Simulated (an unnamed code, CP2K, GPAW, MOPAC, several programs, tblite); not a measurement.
# Many methods on one cell: SnF3 (Fm-3m)

SnF3 (started from an entry of an open crystallographic database), relaxed with r2SCAN+rVV10 in the unnamed code, was computed with several methods. The symmetry is Fm-3m (No. 225, cubic); a = 8.673 Å in the conventional setting, 20.39 Å³ an atom. Sn has 6 F at 2.36 Å; Sn has 6 F at 1.98 Å; F has 2 Sn at 1.98–2.36 Å. Spin-unpolarised throughout; all numbers are computed.

```
Sn F
1.0
     0.00000    4.33642    4.33642
     4.33642    0.00000    4.33642
     4.33642    4.33642    0.00000
Sn F
2 6
Direct
  0.00000 0.00000 0.00000
  0.50000 0.50000 0.50000
  0.72787 0.27213 0.27213
  0.27213 0.72787 0.27213
  0.27213 0.72787 0.72787
  0.72787 0.27213 0.72787
  0.27213 0.27213 0.72787
  0.72787 0.72787 0.27213
```

Gaps and times are for a single point on this cell; volume and bulk modulus come from each method's own relaxation or energy curve at fixed shape, which is too stiff where a cell has free coordinates or axes. Times are rough, from shared hosts (Arm Neoverse V1), and each method has its own mesh and cell size. A double dagger marks a value from a curve with shape and coordinates held. A star marks a curve whose lowest point is an end point. PM6 (MOPAC), PM7 (MOPAC), GFN1-xTB (tblite), GFN2-xTB (tblite) treat a cluster of cells at its zone centre, which samples few k points: where these miss a band edge, the gap comes out too large for that reason alone. Gaps from k meshes are read at a limited set of points (mesh, symmetry points, PBE's band edges), so each method's own least gap may be somewhat smaller. xTB and the PM methods were fitted mostly to molecules, and can miss a solid's gap by electronvolts. Minimal bases can be far off for gaps. GLLB-SC's gap includes the derivative discontinuity. d marks a direct gap, i an indirect one (no mark: not told apart), a dash a value that wasn't computed or didn't pass its checks.

```json
{"method": "PM6 (MOPAC)", "kind": "semi-empirical", "gap (eV)": "7.35", "own volume (Å³/atom)": "–", "bulk modulus (GPa)": "–", "atoms computed": "32", "processor time": "–"}
{"method": "PM7 (MOPAC)", "kind": "semi-empirical", "gap (eV)": "6.13", "own volume (Å³/atom)": "–", "bulk modulus (GPa)": "–", "atoms computed": "32", "processor time": "–"}
{"method": "GFN1-xTB (tblite)", "kind": "tight binding", "gap (eV)": "3.25", "own volume (Å³/atom)": "18.92‡", "bulk modulus (GPa)": "–", "atoms computed": "32", "processor time": "–"}
{"method": "light PBE (260 eV, its own mesh)", "kind": "light plane-wave", "gap (eV)": "2.94 i", "own volume (Å³/atom)": "–", "bulk modulus (GPa)": "–", "atoms computed": "8", "processor time": "1.8 s"}
{"method": "GFN2-xTB (tblite)", "kind": "tight binding", "gap (eV)": "4.29", "own volume (Å³/atom)": "–", "bulk modulus (GPa)": "–", "atoms computed": "32", "processor time": "–"}
{"method": "PBE", "kind": "semilocal", "gap (eV)": "2.92 i", "own volume (Å³/atom)": "–", "bulk modulus (GPa)": "–", "atoms computed": "8", "processor time": "7.7 s"}
{"method": "r2SCAN", "kind": "semilocal", "gap (eV)": "3.31 i", "own volume (Å³/atom)": "–", "bulk modulus (GPa)": "–", "atoms computed": "8", "processor time": "17 s"}
{"method": "PBE/SZV (CP2K)", "kind": "small basis", "gap (eV)": "2.38 i", "own volume (Å³/atom)": "22.83*‡", "bulk modulus (GPa)": "–", "atoms computed": "8", "processor time": "–"}
{"method": "PBE/DZVP (CP2K)", "kind": "small basis", "gap (eV)": "2.96 i", "own volume (Å³/atom)": "21.76‡", "bulk modulus (GPa)": "–", "atoms computed": "8", "processor time": "–"}
{"method": "GLLB-SC (GPAW)", "kind": "model potential", "gap (eV)": "4.59", "own volume (Å³/atom)": "–", "bulk modulus (GPa)": "–", "atoms computed": "8", "processor time": "–"}
```

Against r2SCAN (3.31 eV) the nearest gap at the points sampled is that of GFN1-xTB (tblite) (-0.06 eV) and the farthest that of PM6 (MOPAC) (+4.05 eV). r2SCAN is only a yardstick of convenience: semilocal gaps usually lie below measured ones, which GLLB-SC and hybrids aim to mend.

Spin-orbit coupling is left out.
